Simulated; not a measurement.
Debugging a projected density of states of Na2TlCuCl6, space group Fm-3m (the DFT code, driven from Python).

`pdos.py`
```python
# -*- coding: utf-8 -*-
"""Which atoms and shells make the states of Na2TlCuCl6."""

from collections import Counter
import json

import dft
import numpy as np


def main():
    lattice = dft.Lattice.of(
        (0.0, 5.11434, 5.11434),
        (5.11434, 0.0, 5.11434),
        (5.11434, 5.11434, 0.0),
    )
    sites = [
        ("Na", (0.75, 0.75, 0.75)),
        ("Na", (0.25, 0.25, 0.25)),
        ("Tl", (0.0, 0.0, 0.0)),
        ("Cu", (0.5, 0.5, 0.5)),
        ("Cl", (0.737608, 0.262392, 0.262392)),
        ("Cl", (0.262392, 0.262392, 0.737608)),
        ("Cl", (0.262392, 0.737608, 0.737608)),
        ("Cl", (0.262392, 0.737608, 0.262392)),
        ("Cl", (0.737608, 0.262392, 0.737608)),
        ("Cl", (0.737608, 0.737608, 0.262392)),
    ]
    structure = dft.Crystal(lattice=lattice)
    for symbol, position in sites:
        structure = structure.atom(symbol, position)

    job = (
        structure.calculation()
        .functional("PBEsol")
        .kpoints(3)
        .occupations(dft.OccupationsMethod.FIXED)
        .scf(extra_bands=26)
        .density_of_states(projected=True, energy_step=0.05)
    )
    done = job.run(events_out="events.ndjson")
    summary = done.report
    with open("events.ndjson") as stream:
        kinds = Counter(json.loads(line)["event"] for line in stream)
    print("events:", {kind: kinds[kind] for kind in ("scf_iter", "scf_done", "notice", "finished")})

    dos = done.density_of_states()
    energy = np.asarray(dos.energies_ev) - dos.fermi_ev
    curves = {}
    for site in done.projected_density_of_states().sites:
        for shell in site.shells:
            weight = sum(np.sum(curve.g_bin_mean_per_ev, axis=0) for curve in shell.curves)
            name = f"{site.species} {shell.label}"
            curves[name] = curves.get(name, 0) + weight

    step = energy[1] - energy[0]
    windows = [(-6, -3), (-3, 0), (0, 4)]
    print("states by shell in windows of E - E_F (eV):", windows)
    for name, g in curves.items():
        print(f"{name:8s}", " ".join(f"{step * g[(energy >= a) & (energy < b)].sum():8.3f}" for a, b in windows))
    filled = (energy < 0) & (energy > -6)
    for name, g in curves.items():
        if g[filled].sum() * step > 0.5:
            print(f"centre of {name}: {np.average(energy[filled], weights=g[filled]):.2f} eV")


if __name__ == "__main__":
    main()
```

`python pdos.py` gives:
```text
DeckWarning: basis.ecutwfc = 420 eV, auto-derived from the records' recommended cutoffs: set by Na (normal level)
RunWarning: iter 1: σ=0 fill of 46 bands saw a band overlap (occupied 3.1317 eV > unoccupied 3.1194 eV) — on an unconverged iterate often a transient of an unconverged empty band; one that stands at [...]
RunWarning: a fill by count may have filled part of one level: at k-index 0 the highest filled band, 3.276271 eV, and the lowest empty band, 3.276271 eV, stand 8.882e-16 eV apart, within the solve's [...]
RunWarning: the bands overlap at the fill by count (46 filled at each k-point of a channel): the highest filled level, 3.276271 eV at k-index 0, stands 0.2033 eV over the lowest empty one, 3.072922 [...]
events: {'scf_iter': 12, 'scf_done': 1, 'notice': 5, 'finished': 1}
states by shell in windows of E - E_F (eV): [(-6, -3), (-3, 0), (0, 4)]
Na 2S       0.001    0.000    0.001
Na 3S       0.179    0.112    1.162
Na 2P       0.001    0.001    0.000
Tl 6S       0.037    0.340    0.567
Tl 6P       0.583    0.262    0.337
Tl 5D       0.122    0.061    0.002
Cu 3S       0.001    0.000    0.000
Cu 4S       0.276    0.049    0.211
Cu 3P       0.003    0.001    0.000
Cu 3D       1.954    7.643    0.260
Cl 3S       0.102    0.191    0.181
Cl 3P      12.626   19.330    1.049
centre of Tl 6P: -3.56 eV
centre of Cu 3D: -1.63 eV
centre of Cl 3P: -2.71 eV
```
(Warnings from the package without file and line, shortened.)

The script ran to its end, but the result can't be trusted. Why?

The fault: fixed occupations, though the bands overlap at this level of theory. Mended:

```diff
--- before
+++ after
@@ -36,3 +36,3 @@
         .kpoints(3)
-        .occupations(dft.OccupationsMethod.FIXED)
+        .occupations("fermi_dirac", width=0.1)
         .scf(extra_bands=26)
```

With that change:

```console
$ python pdos.py
DeckWarning: basis.ecutwfc = 420 eV, auto-derived from the records' recommended cutoffs: set by Na (normal level)
events: {'scf_iter': 9, 'scf_done': 1, 'notice': 2, 'finished': 1}
states by shell in windows of E - E_F (eV): [(-6, -3), (-3, 0), (0, 4)]
Na 2S       0.001    0.000    0.000
Na 3S       0.168    0.122    0.748
Na 2P       0.001    0.001    0.000
Tl 6S       0.038    0.264    0.657
Tl 6P       0.557    0.275    0.138
Tl 5D       0.125    0.066    0.002
Cu 3S       0.001    0.000    0.000
Cu 4S       0.278    0.042    0.108
Cu 3P       0.003    0.001    0.000
Cu 3D       2.405    7.229    0.221
Cl 3S       0.102    0.188    0.120
Cl 3P      12.207   19.638    1.052
centre of Tl 6P: -3.36 eV
centre of Cu 3D: -1.76 eV
centre of Cl 3P: -2.51 eV
```
(Warnings from the package without file and line.)

Reading the output:
- Spin is left out of this run.
- Along an axis with an odd division the mesh misses the point at one half; a gap read on a finite mesh is an upper bound on this functional's gap.
- Without a Hubbard U or exact exchange, semilocal functionals often make such 3d compounds metallic or too weakly gapped.
- Spin-orbit coupling, which matters for elements this heavy, is left out.
- This cell is a computed structure, which may not be the phase found in nature.
- Curves are summed over the cell's atoms. Only shells that the potentials hold have channels, so projections don't add up to the total, least of all where a shell is missing (p of most metals); heights and places of peaks move with the mesh.
- The density of states is complete only as far up as bands were computed.
- A band centre counts only the states inside the window taken.
- Run time: 6.7 s on 1 thread of Arm Neoverse V1, with other jobs on the host, peak memory 0.57 GiB.

(A comment or docstring line of the script was reworded after the run, the code is as it ran; lines on the test bed's own set-up are left out of the output.)
